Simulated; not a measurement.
**InP3: debugging inputs**

This session on InP3 sets out to alter the input in ways that users do by mistake, and trace each outcome to its cause.

Computed with an electronic-structure code (DFT PBE, scalar-relativistic, plane waves, PAW, unless a step's input says otherwise).

1 further run of the same task is left out (for a broken database entry).

### 1 Starting point

It takes space group R-3m (No. 166, trigonal). Conventional cell: a = 7.449 Å, b = 7.449 Å, c = 9.885 Å, α = 90.00°, β = 90.00°, γ = 120.00°. Around In (site symmetry 3m) lie 6 P at 2.64 to 2.90 Å. Around P (site symmetry m) lie 2 P at 2.20 Å and 2 In at 2.64 to 2.90 Å.

Coordinates:

```cif
data_structure
_symmetry_space_group_name_H-M 'P 1'
_symmetry_Int_Tables_number 1
_cell_length_a 5.4178
_cell_length_b 5.4178
_cell_length_c 5.4178
_cell_angle_alpha 86.858
_cell_angle_beta 86.858
_cell_angle_gamma 86.858
_cell_volume 158.34
loop_
_atom_site_label
_atom_site_type_symbol
_atom_site_fract_x
_atom_site_fract_y
_atom_site_fract_z
_atom_site_occupancy
In1 In 0.27550 0.27550 0.27550 1
In2 In 0.72450 0.72450 0.72450 1
P1 P 0.79630 0.24140 0.79630 1
P2 P 0.79630 0.79630 0.24140 1
P3 P 0.24140 0.79630 0.79630 1
P4 P 0.20370 0.75860 0.20370 1
P5 P 0.75860 0.20370 0.20370 1
P6 P 0.20370 0.20370 0.75860 1
```

Source of the structure: the Crystallography Open Database. It is taken as it stands there.

### 2 The base run, which the others are set against

File input.yaml:

```yaml
crystal:
  lattice:
    - [3.7244993001, 2.1503406735, 3.295]
    - [-3.7244993001, 2.1503406735, 3.295]
    - [0.0, -4.300681347, 3.295]
  atoms:
    - { symbol: In, position: [0.2755, 0.2755, 0.2755] }
    - { symbol: In, position: [0.7245, 0.7245, 0.7245] }
    - { symbol: P, position: [0.7963, 0.2414, 0.7963] }
    - { symbol: P, position: [0.7963, 0.7963, 0.2414] }
    - { symbol: P, position: [0.2414, 0.7963, 0.7963] }
    - { symbol: P, position: [0.2037, 0.7586, 0.2037] }
    - { symbol: P, position: [0.7586, 0.2037, 0.2037] }
    - { symbol: P, position: [0.2037, 0.2037, 0.7586] }
basis:
  ecutwfc: 420
kpoints:
  mp_grid: { grid: [6, 6, 6] }
hamiltonian:
  xc: pbe
scf:
  occupations: { method: gaussian, width: 0.1 }
output:
  forces: true
  stress: true
  eigenvalues: true
  populations: true
  write_density: true
  write_potential: true
  elf: true
  volumetric_format: npy
```


Besides its fault, a trial may differ from the base in small things (no populations, a cap on cycles, a coarser mesh, a wider smearing) that keep it short.

### 3 Trial 1: the input is changed

input.yaml, as its differences from that of step 2:

```diff
@@ -19,3 +19,3 @@
 hamiltonian:
-  xc: pbe
+  xc: gga
 scf:
@@ -26,6 +26 @@
   eigenvalues: true
-  populations: true
-  write_density: true
-  write_potential: true
-  elf: true
-  volumetric_format: npy
```

Started as:

```bash
dft run input.yaml --threads 2 --pin off --max-ram 5120MiB --backend cpu --events-out ev --progress --plain --runs-dir out
```

Log:

```text
Error: YAML parse error: error: line 20 column 7: hamiltonian.xc: unknown variant `gga`, expected one of `lda`, `lda-pw`, `pw92`, `pbe`, `pbesol`, `rpbe`, `revpbe`, `blyp`, `pbe0`, `revpbe0`, `b3lyp`, `b3lyp5`, `hse06`, `wpbeh`, `hiss`, `lc_wpbe`, `cam_b3lyp`, `hf`, `r2scan`, `r2scanh`, `r2scan0`, `r2scan50`
  --> <input>:20:7
   |
18 |   mp_grid: { grid: [6, 6, 6] }
19 | hamiltonian:
20 |   xc: gga
   |       ^ hamiltonian.xc: unknown variant `gga`, expected one of `lda`, `lda-pw`, `pw92`, `pbe`, `pbesol`, `rpbe`, `revpbe`, `blyp`, `pbe0`, `revpbe0`, `b3lyp`, `b3lyp5`, `hse06`, `wpbeh`, `hiss`, `lc_wpbe`, `cam_b3lyp`, `hf`, `r2scan`, `r2scanh`, `r2scan0`, `r2scan50`
21 | scf:
22 |   occupations: { method: gaussian, width: 0.1 }
   |
```

Run time: 0.18 s. Hardware: 2 threads of AMD EPYC (Zen 3), shared host; peak memory 0.027 GiB.

**Diagnosis.** The input was turned down. The fault is a functional's name that the program doesn't know. The name isn't in the program's list. Remedy: a listed name.

### 4 Trial 2: an altered input

input.yaml, as its differences from that of step 2:

```diff
@@ -20,2 +20,3 @@
   xc: pbe
+  functional: pbe
 scf:
@@ -26,6 +27 @@
   eigenvalues: true
-  populations: true
-  write_density: true
-  write_potential: true
-  elf: true
-  volumetric_format: npy
```

Started as:

```bash
dft run input.yaml --threads 2 --pin off --max-ram 5120MiB --backend cpu --events-out ev --progress --plain --runs-dir out
```

Log:

```text
Error: YAML parse error: error: line 21 column 3: unknown field `functional`, expected one of xc, dispersion, noncollinear_xc, pseudopotentials, hubbard, deformation_potential_offset, integrals
  --> <input>:21:3
   |
19 | hamiltonian:
20 |   xc: pbe
21 |   functional: pbe
   |   ^ unknown field `functional`, expected one of xc, dispersion, noncollinear_xc, pseudopotentials, hubbard, deformation_potential_offset, integrals
22 | scf:
23 |   occupations: { method: gaussian, width: 0.1 }
   |
```

Run time: 0.11 s. Hardware: 2 threads of AMD EPYC (Zen 3), shared host; peak memory 0.027 GiB.

**Diagnosis.** The input was turned down. The fault is a key that the program doesn't know. The parser takes only the keys that it knows. Remedy: the key removed, its setting being given under the right name.

### 5 Trial 3: the input is changed

input.yaml, as its differences from that of step 2:

```diff
@@ -15,3 +15,3 @@
 basis:
-  ecutwfc: 420
+  ecutwfc: 90
 kpoints:
@@ -22,2 +22,3 @@
   occupations: { method: gaussian, width: 0.1 }
+  max_iter: 81
 output:
@@ -26,6 +27 @@
   eigenvalues: true
-  populations: true
-  write_density: true
-  write_potential: true
-  elf: true
-  volumetric_format: npy
```

Started as:

```bash
dft run input.yaml --threads 2 --pin off --max-ram 5120MiB --backend cpu --events-out ev --progress --plain --runs-dir out
```

Log:

```text
Warning: basis.ecutwfc = 90 eV is below the records' recommended 420 eV, and the density's cutoff is lower with it unless basis.ecutrho_ratio is high enough to keep the records' density cutoff: compare with a run at a higher cutoff
Warning: RAYON_NUM_THREADS=2 ignored (pool sized by the plan → 2); use --threads N
Engine: dft, x86_64-unknown-linux-gnu
Pseudopotentials: kind: paw
Pseudopotential: In, paw, valence charge 13, recommended cutoff 420 eV (normal), In.paw
Pseudopotential: P, paw, valence charge 5, recommended cutoff 420 eV (normal), P.paw
Functional definition: PBE
  parameter kappa = 0.804
  parameter beta = 0.06672455060314922
  exchange = pbe_x(kappa = kappa, mu = beta*pi^2/3)
  correlation = pbe_c(beta = beta)
Crystal: 8 atoms, lattice volume = 158.337 Å³
Basis set: ecut = 90 eV, 317 PW (Γ), exchange–correlation on 36×36×36 points (8 copies of the dense FFT grid, shifted against one another)
Bands: 36, of which v1, the nominal top of the filled ones, is band 28 counted from 1 (27 counted from 0)
Symmetry: 12 space group operations
Space group: R-3m (ITA 166), of the structure as read, at distance tolerance 5.4e-5 Å
k-points: 32 of 216
Non-local potential: In, projectors of the file, l = 0: 2, l = 1: 2, l = 2: 2, l = 3: 2
Non-local potential: P, projectors of the file, l = 0: 2, l = 1: 2, l = 2: 2
PAW form: soft (Blöchl's): semilocal exchange-correlation on the pseudo side does not see the compensation charge
PAW one-centre angular grid: In, 590 points (default); XC on 64 Gauss nodes
PAW one-centre angular grid: P, 110 points (default); XC on 64 Gauss nodes
Initial density: superposition of atomic densities (neutral atoms: chi_scale 0, normalization atom), corrected by the library's trained network
Initial wavefunctions: pseudopotential atomic-orbital guess
Functional: x = pbe(κ = 0.804, μ = 0.2195149727645171), c = pbe(β = 0.06672455060314922)
SCF iter   1: F=—  HF=-15369.241803 eV  |F-HF|=—  |Δ(HF+E_count)|=         —  Δρ=6.71e-1  dr2=8.11e2  ethr=1.77e-3  ⟨swp⟩=8.1  Hψ=5554  notcnv=0
preconditioner: auto → Kerker (q_TF=auto, 2.294 Å⁻¹)  [metal: Δε(μ)=0.018 eV  Ē_g=7.910 eV  σ=0.100 eV  W_gap=0.10  n_scr=26 (ndim 8)  ℏωp=22.1 eV  f_vac=0.000  D(μ)=5.15/eV (n_scr^D=32)]
SCF iter   2: F=—  HF=-15235.176530 eV  |F-HF|=—  |Δ(HF+E_count)|=    1.34e2  Δρ=5.03e-1  dr2=4.14e2  ethr=1.77e-3  ⟨swp⟩=3.8  Hψ=3553  notcnv=0  defer=60
SCF iter   3: F=—  HF=-15079.702349 eV  |F-HF|=—  |Δ(HF+E_count)|=    1.55e2  Δρ=1.63e-1  dr2=6.04e1  ethr=1.77e-3  ⟨swp⟩=4.2  Hψ=3799  notcnv=0  defer=67
SCF iter   4: F=—  HF=-15059.091230 eV  |F-HF|=—  |Δ(HF+E_count)|=    2.06e1  Δρ=4.75e-2  dr2=1.07e1  ethr=1.77e-3  ⟨swp⟩=5.8  Hψ=3813  notcnv=0  defer=63
SCF iter   5: F=—  HF=-15056.377874 eV  |F-HF|=—  |Δ(HF+E_count)|=    2.71e0  Δρ=1.37e-2  dr2=5.02e-1  ethr=1.77e-3  ⟨swp⟩=7.5  Hψ=3683  notcnv=0  defer=66
SCF iter   6: F=—  HF=-15056.300515 eV  |F-HF|=—  |Δ(HF+E_count)|=   7.74e-2  Δρ=7.78e-3  dr2=1.94e-1  ethr=8.97e-4  ⟨swp⟩=2.2  Hψ=1507  notcnv=0  defer=62
SCF iter   7: F=—  HF=-15056.253514 eV  |F-HF|=—  |Δ(HF+E_count)|=   4.70e-2  Δρ=2.12e-3  dr2=1.39e-2  ethr=3.47e-4  ⟨swp⟩=2.2  Hψ=1513  notcnv=0  defer=61
SCF iter   8: F=—  HF=-15056.250394 eV  |F-HF|=—  |Δ(HF+E_count)|=   3.12e-3  Δρ=4.96e-4  dr2=9.20e-4  ethr=2.48e-5  ⟨swp⟩=2.2  Hψ=1758  notcnv=0  defer=61
SCF iter   9: F=—  HF=-15056.250247 eV  |F-HF|=—  |Δ(HF+E_count)|=   1.47e-4  Δρ=8.46e-5  dr2=2.02e-5  ethr=1.64e-6  ⟨swp⟩=3.0  Hψ=2090  notcnv=0  defer=60
SCF iter  10: F=—  HF=-15056.234045 eV  |F-HF|=—  |Δ(HF+E_count)|=   1.62e-2  Δρ=1.07e-4  dr2=2.21e-5  ethr=3.61e-8  ⟨swp⟩=3.3  Hψ=2425  notcnv=0  defer=60
SCF iter  11: F=—  HF=-15056.234043 eV  |F-HF|=—  |Δ(HF+E_count)|=   1.57e-6  Δρ=7.81e-5  dr2=1.12e-5  ethr=3.61e-8  ⟨swp⟩=1.1  Hψ=1104  notcnv=0  defer=60
SCF iter  12: F=—  HF=-15056.234042 eV  |F-HF|=—  |Δ(HF+E_count)|=   9.78e-7  Δρ=1.05e-5  dr2=3.42e-7  ethr=2.01e-8  ⟨swp⟩=2.7  Hψ=1819  notcnv=0  defer=60
SCF iter  13: F=-15056.234042 eV  HF=-15056.234042 eV  |F-HF|=4.29e-9  |Δ(HF+E_count)|=   1.08e-8  Δρ=3.24e-6  dr2=2.80e-8  ethr=1.79e-10  ⟨swp⟩=11.5  Hψ=5543  notcnv=0
SCF 1 converged in 13 iterations: F = -15056.234042 eV  dr2 = 2.80e-8
SCF converged after 13 iterations
Free energy (F): -15056.234042 eV
Harris-Foulkes:  -15056.234042 eV  (|F-HF|=4.29e-9)
Internal energy: -15056.207269 eV  (E = F + TS)
E sigma→0 (E₀):  -15056.220656 eV
Entropy (-TS):   -0.026774 eV (-3.347 meV/atom)
Fermi energy:    8.820321 eV
--- Per-component energies (eV) ---
  E_band       = 103.883751
  E_kinetic    = 1198.412656
  E_local      = -1712.379732  (includes V_loc(G=0)·N_el)
  E_nonlocal   = 509.192485
  E_hartree    = 524.495076
  E_xc         = -935.873989
  E_vxc        = -739.010534  (∫ρ·V_xc dr)
  E_paw        = -11334.985133  (= ΣΔE_a)
  E_vpaw       = -201.339733  (= ΣTr[D̂ρ^β])
  E_aug_tail   = 0.018774  (compensation charges beyond the density's cutoff)
  E_ewald      = -3305.087405
  E_smearing   = -0.026774  (= −TS)
  E_closure    = -0.000000  (closes the sum)
  Σ components = -15056.234042   (vs F -15056.234042, Δ=0.00e0)
--- Forces (eV/Å), atoms counted from 1 ---
  atom   1  In     0.00000000    -0.00000000     0.68227701
  atom   2  In     0.00000000     0.00000000    -0.68227701
  atom   3  P     -0.61312512     0.35398796     0.75764989
  atom   4  P      0.00000000    -0.70797591     0.75764989
  atom   5  P      0.61312512     0.35398796     0.75764989
  atom   6  P      0.61312512    -0.35398796    -0.75764989
  atom   7  P     -0.61312512    -0.35398796    -0.75764989
  atom   8  P      0.00000000     0.70797591    -0.75764989
  max |Σ_I F_I| component: 3.33e-16 eV/Å
--- Stress (GPa, compression-positive) ---
      -23.838158      -0.000000       0.000000
        0.000000     -23.838158       0.000000
        0.000000       0.000000     -19.631582
  P = ⅓ Tr σ = -22.4360 GPa (-224.360 kbar)
--- Band table (eV; the first three rows and the last of 32) ---
  k-point 0: bands = ["-7.3857", "-6.7299", "-3.3234", "-3.3234", "-3.0535", "-2.3063", "-1.3043", "-1.3043", "-0.7771", "-0.7771", "-0.1476", "-0.1476", "0.2848", "0.2848", "1.1601", "1.6066", "1.6066", "3.7847", "4.3082", "5.0589", "5.0589", "5.5346", "5.7361", "5.7361", "6.4080", "6.4080", "7.0008", "7.8911", "7.9767", "7.9767", "11.6028", "11.9803", "12.7594", "12.7594", "12.7809", "12.7809"]
  k-point 1: bands = ["-7.2915", "-6.7319", "-3.0056", "-1.9304", "-1.8590", "-1.5326", "-0.9148", "-0.1559", "0.4068", "0.4513", "0.8411", "1.3287", "1.8757", "1.8982", "1.9374", "2.8242", "2.9875", "3.8900", "4.2415", "4.8394", "5.0369", "5.4741", "6.0604", "6.3316", "6.4956", "6.8593", "7.2440", "7.7436", "7.8709", "8.7426", "11.8210", "12.1337", "12.4739", "12.8807", "12.9007", "13.3083"]
  k-point 2: bands = ["-7.1634", "-6.8254", "-3.2941", "-2.3649", "-2.2508", "-1.7531", "-1.6666", "-1.1406", "-1.0356", "-0.5660", "0.1653", "0.8690", "1.4606", "1.4877", "2.0409", "2.2862", "2.6699", "3.7676", "4.0520", "4.6689", "4.8083", "5.0271", "5.8201", "5.9726", "6.6060", "7.2950", "7.5076", "7.8358", "8.5786", "9.4585", "11.6096", "11.9409", "12.5067", "12.8863", "13.0416", "13.3856"]
  k-point 31: bands = ["-6.8512", "-6.7916", "-3.3578", "-1.8633", "-1.8633", "-1.2696", "-1.2696", "0.4964", "0.4964", "0.5319", "0.5319", "0.6956", "0.6956", "1.6681", "2.3131", "2.3943", "3.1400", "3.1400", "5.2932", "6.0861", "6.0861", "6.7001", "6.9636", "6.9636", "7.9670", "8.3672", "9.3877", "9.3877", "10.1909", "10.1909", "11.1178", "11.2416", "11.2416", "11.6304", "12.3443", "12.3443"]
```

Wall time 8.2 s (2 threads of AMD EPYC (Zen 3), shared host); peak memory 0.32 GiB.

What went wrong: The run ends without an error, yet its numbers are not those of the crystal and state that were meant. The fault is a cutoff far under the potentials' need. The plane waves can't represent the pseudo-wavefunctions. It gives an energy at zero smearing 84.27 eV per atom above the sound run's, a pressure of -22.4 GPa against 3.1 and a largest force of 1.04 eV/Å against 0.18. Remedy: the recommended cutoff.

### 6 Trial 4: an altered input

input.yaml, as its differences from that of step 2:

```diff
@@ -22,2 +22,4 @@
   occupations: { method: gaussian, width: 0.1 }
+  max_iter: 12
+  convergence: { dr2_threshold: "1e-19 eV" }
 output:
@@ -26,6 +28 @@
   eigenvalues: true
-  populations: true
-  write_density: true
-  write_potential: true
-  elf: true
-  volumetric_format: npy
```

Started as:

```bash
dft run input.yaml --threads 2 --pin off --max-ram 5120MiB --backend cpu --events-out ev --progress --plain --runs-dir out
```

Log:

```text
Warning: RAYON_NUM_THREADS=2 ignored (pool sized by the plan → 2); use --threads N
Engine: dft, x86_64-unknown-linux-gnu
Pseudopotentials: kind: paw
Pseudopotential: In, paw, valence charge 13, recommended cutoff 420 eV (normal), In.paw
Pseudopotential: P, paw, valence charge 5, recommended cutoff 420 eV (normal), P.paw
Functional definition: PBE
  parameter kappa = 0.804
  parameter beta = 0.06672455060314922
  exchange = pbe_x(kappa = kappa, mu = beta*pi^2/3)
  correlation = pbe_c(beta = beta)
Crystal: 8 atoms, lattice volume = 158.337 Å³
Basis set: ecut = 420 eV, 3089 PW (Γ), exchange–correlation on 80×80×80 points (8 copies of the dense FFT grid, shifted against one another)
Bands: 36, of which v1, the nominal top of the filled ones, is band 28 counted from 1 (27 counted from 0)
Symmetry: 12 space group operations
Space group: R-3m (ITA 166), of the structure as read, at distance tolerance 5.4e-5 Å
k-points: 32 of 216
Non-local potential: In, projectors of the file, l = 0: 2, l = 1: 2, l = 2: 2, l = 3: 2
Non-local potential: P, projectors of the file, l = 0: 2, l = 1: 2, l = 2: 2
PAW form: soft (Blöchl's): semilocal exchange-correlation on the pseudo side does not see the compensation charge
PAW one-centre angular grid: In, 590 points (default); XC on 64 Gauss nodes
PAW one-centre angular grid: P, 110 points (default); XC on 64 Gauss nodes
Initial density: superposition of atomic densities (neutral atoms: chi_scale 0, normalization atom), corrected by the library's trained network
Initial wavefunctions: pseudopotential atomic-orbital guess
Functional: x = pbe(κ = 0.804, μ = 0.2195149727645171), c = pbe(β = 0.06672455060314922)
SCF iter   1: F=—  HF=-15730.394530 eV  |F-HF|=—  |Δ(HF+E_count)|=         —  Δρ=2.24e-3  dr2=9.63e-3  ethr=1.77e-3  ⟨swp⟩=9.6  Hψ=6419  notcnv=0
preconditioner: auto → Kerker (q_TF=auto, 2.294 Å⁻¹)  [metal: Δε(μ)=0.095 eV  Ē_g=11.686 eV  σ=0.100 eV  W_gap=0.45  n_scr=26 (ndim 8)  ℏωp=22.1 eV  f_vac=0.000  D(μ)=1.08/eV (n_scr^D=0)]
SCF iter   2: F=—  HF=-15730.393449 eV  |F-HF|=—  |Δ(HF+E_count)|=   1.08e-3  Δρ=1.30e-3  dr2=3.57e-3  ethr=1.72e-5  ⟨swp⟩=2.4  Hψ=2331  notcnv=0  defer=1
SCF iter   3: F=—  HF=-15730.393174 eV  |F-HF|=—  |Δ(HF+E_count)|=   2.75e-4  Δρ=3.37e-4  dr2=2.01e-4  ethr=6.38e-6  ⟨swp⟩=2.0  Hψ=1578  notcnv=0  defer=1
SCF iter   4: F=—  HF=-15730.393167 eV  |F-HF|=—  |Δ(HF+E_count)|=   7.59e-6  Δρ=1.55e-4  dr2=3.88e-5  ethr=3.59e-7  ⟨swp⟩=2.2  Hψ=1952  notcnv=0  defer=1
SCF iter   5: F=—  HF=-15730.393163 eV  |F-HF|=—  |Δ(HF+E_count)|=   3.35e-6  Δρ=3.72e-5  dr2=3.23e-6  ethr=6.93e-8  ⟨swp⟩=2.0  Hψ=1881  notcnv=0  defer=1
SCF iter   6: F=—  HF=-15730.393164 eV  |F-HF|=—  |Δ(HF+E_count)|=   4.90e-7  Δρ=1.41e-5  dr2=5.08e-7  ethr=5.76e-9  ⟨swp⟩=2.6  Hψ=1836  notcnv=0  defer=1
SCF iter   7: F=—  HF=-15730.393164 eV  |F-HF|=—  |Δ(HF+E_count)|=   1.22e-7  Δρ=2.87e-6  dr2=2.56e-8  ethr=9.08e-10  ⟨swp⟩=3.0  Hψ=2074  notcnv=0  defer=1
SCF iter   8: F=—  HF=-15730.393164 eV  |F-HF|=—  |Δ(HF+E_count)|=   5.58e-9  Δρ=1.20e-6  dr2=2.80e-9  ethr=4.56e-11  ⟨swp⟩=2.0  Hψ=1973  notcnv=0  defer=1
SCF iter   9: F=—  HF=-15730.393164 eV  |F-HF|=—  |Δ(HF+E_count)|=  1.18e-10  Δρ=2.80e-7  dr2=1.75e-10  ethr=5.00e-12  ⟨swp⟩=2.0  Hψ=1980  notcnv=0  defer=1
SCF iter  10: F=—  HF=-15730.393164 eV  |F-HF|=—  |Δ(HF+E_count)|=  4.91e-11  Δρ=7.98e-8  dr2=1.83e-11  ethr=1.00e-12  ⟨swp⟩=7.2  Hψ=4952  notcnv=0
SCF iter  11: F=—  HF=-15730.393164 eV  |F-HF|=—  |Δ(HF+E_count)|=    0.00e0  Δρ=2.70e-8  dr2=2.13e-12  ethr=1.00e-12  ⟨swp⟩=1.1  Hψ=3235  notcnv=0
SCF iter  12: F=—  HF=-15730.393164 eV  |F-HF|=—  |Δ(HF+E_count)|=  7.28e-12  Δρ=7.38e-9  dr2=1.75e-13  ethr=1.00e-12  ⟨swp⟩=1.1  Hψ=2856  notcnv=0
Error: did not converge after 12 iterations: dr2 = 1.75e-13 (threshold 1.00e-19), under the density mixer `msr1`, which `scf.mixing.algorithm: auto` chose by the deck's other keys (type `scf.mixing.algorithm: msr1` to keep it); raise `scf.max_iter`, which need not help a stalled SCF, or adjust the mixing (`scf.mixing`) or, under a smearing, its width (`scf.occupations.width`, in either direction: another width is another result); this SCF holds its density and magnetisation to the symmetry operations that it keeps, and cannot end on a state that breaks one of them: if the state sought breaks one, re-run with `crystal.symmetry.detect: false`, without `crystal.symmetry.time_reversal: true`, on a non-collinear deck whose state breaks time reversal, with `crystal.symmetry.time_reversal: false` beside it (there exact exchange or a DFT+U term alone can polarise the run; a magnetic state wants starting moments), where the deck allows it (that run may end on another state, and need not converge either); this run sums exchange and correlation on more points than the dense box has (`basis.xc_grid`), where a deck that converges on the dense box may not converge: try another level (where the key is left out runs that use forces, runs that use the stress, dielectric runs by a finite field, finite-displacement phonons, runs of phonons.displacement_patterns under a GGA or a meta-GGA, phonons by method: dfpt, dielectric runs by the response, runs on support functions, runs on PAW files under a meta-GGA or a hybrid on one, runs at kind: all_electron or under a hybrid on a GGA, runs under a text's formulas of a gradient, and runs on PAW files that evaluate rPW86 or Becke's exchange or LYP's correlation can take a finer level, which can go by the root key accuracy; a number is taken as typed), or, where it is served, `1`, the dense box, on which forces and the stress change with where the atoms sit on the grid; a lower level also moves a field's Born charges, by the response (dielectric, § Limitations, in the input reference) or by a finite field; under a meta-GGA, try another mixer (`scf.mixing.algorithm: anderson` or `broyden`); mind that the stability of the state on which such a run converges can go unchecked at the default of `scf.lower_state_search`; see `basis.xc_grid`, Limitations — the other mixer that `auto` picks from is left to try (`scf.mixing.algorithm: broyden`); it can need more iterations, either can converge an SCF that the other leaves open, and the two can end on different states; the input reference at `scf.mixing.algorithm` says more, and from which start to try it
```

Wall time 24 s (2 threads of AMD EPYC (Zen 3), shared host); peak memory 0.48 GiB.

**Diagnosis.** The run ended without meeting its threshold. The fault is an SCF threshold too tight for the iterations allowed. The residual can't fall so far within the iterations allowed. Remedy: the default threshold.

[end of part 1 of 2]
